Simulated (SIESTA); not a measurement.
Set up this calculation in SIESTA 5.4.2, as the native input.

```yaml
Task: single point
Functional: PBE
Potentials_or_basis: PseudoDojo 0.4 standard (PBE files)
Basis: DZP (energy shift 0.003 Ry; two zetas on semicore shells)
Grid_cutoff: 800 Ry
Energy_shift: 0.003 Ry
k_mesh: 6 × 6 × 6
Occupations: fermi-dirac, width 0.05 eV
Spin: no spin polarisation
```

Crystal: Sc3PbC.

```
Pb Sc C
1.0
     4.55407    0.00000    0.00000
     0.00000    4.55407    0.00000
     0.00000    0.00000    4.55407
Pb Sc C
1 3 1
Direct
  0.99897 0.99310 0.01198
  0.49172 0.99725 0.50019
  0.51345 0.49446 0.98887
  0.98361 0.50096 0.49328
  0.49142 0.50431 0.50349
```

The cell comes from a database or a generator and needn't be the stable form of this composition.

The cell isn't the ideal one: atoms moved at random, drawn with an rms of 0.05 Å.

These files were run (other wordings do the same):

Sc3PbC.fdf

```
SystemName                      Sc3PbC
SystemLabel                     Sc3PbC
NumberOfSpecies                 3
NumberOfAtoms                   5
%block ChemicalSpeciesLabel
  1  82 Pb
  2  21 Sc
  3   6 C
%endblock ChemicalSpeciesLabel

LatticeConstant                 1.0 Ang
%block LatticeVectors
     4.5540721900     0.0000000000     0.0000000000
     0.0000000000     4.5540721900     0.0000000000
     0.0000000000     0.0000000000     4.5540721900
%endblock LatticeVectors
AtomicCoordinatesFormat         Ang
%block AtomicCoordinatesAndAtomicSpecies
    -0.0046724781    -0.0314230981     0.0545668930  1
     2.2393465936    -0.0125328067     2.2779104769  2
     2.3382883660     2.2517974269    -0.0506868235  2
    -0.0746184728     2.2813943421     2.2464190677  2
     2.2379803719     2.2966550380     2.2929115907  3
%endblock AtomicCoordinatesAndAtomicSpecies

%block kgrid.MonkhorstPack
    6   0   0  0.0
    0   6   0  0.0
    0   0   6  0.0
%endblock kgrid.MonkhorstPack
XC.Functional                   GGA
XC.Authors                      PBE
PAO.BasisSize                   DZP
PAO.EnergyShift                 0.003 Ry
Mesh.Cutoff                     800 Ry
OccupationFunction              FD
ElectronicTemperature           0.05 eV
MaxSCFIterations                120
SCF.MustConverge                false
SCF.Mixer.Method                Pulay
SCF.Mixer.Weight                0.25
SCF.Mixer.History               8
SCF.DM.Tolerance                5.0e-05
SCF.H.Tolerance                 1.0e-03 eV
WriteForces                     true
Charge.Mulliken                 end
%block PAO.Basis
  Pb 4
  n=6 0 2
    6.167 0.000
  n=6 1 2
    8.915 0.000
  n=5 2 2
    4.155 0.000
  n=6 2 1
    8.915
  Sc 5
  n=3 0 2
    3.326 0.000
  n=4 0 2
    9.168 0.000
  n=3 1 2
    3.797 0.000
  n=4 1 1
    9.168
  n=3 2 2
    7.010 0.000
%endblock PAO.Basis
```

Potentials or basis: PseudoDojo 0.4 standard (PBE files), DZP (energy shift 0.003 Ry; two zetas on semicore shells).

Run with:

```console
$ siesta Sc3PbC.fdf > Sc3PbC.out 2>&1
```

Results of the run:

- Pressure: 1.1 GPa
- Largest force: 0.947 eV/Å
- Band gap on the k mesh: none (metal or under the smearing width)

Caveat: the basis of atomic orbitals isn't converged, which shifts pressures, moduli and gaps.

Wall time 4.4 min on 1 thread of Arm Neoverse V1, on a shared host, peak memory 0.7 GiB.
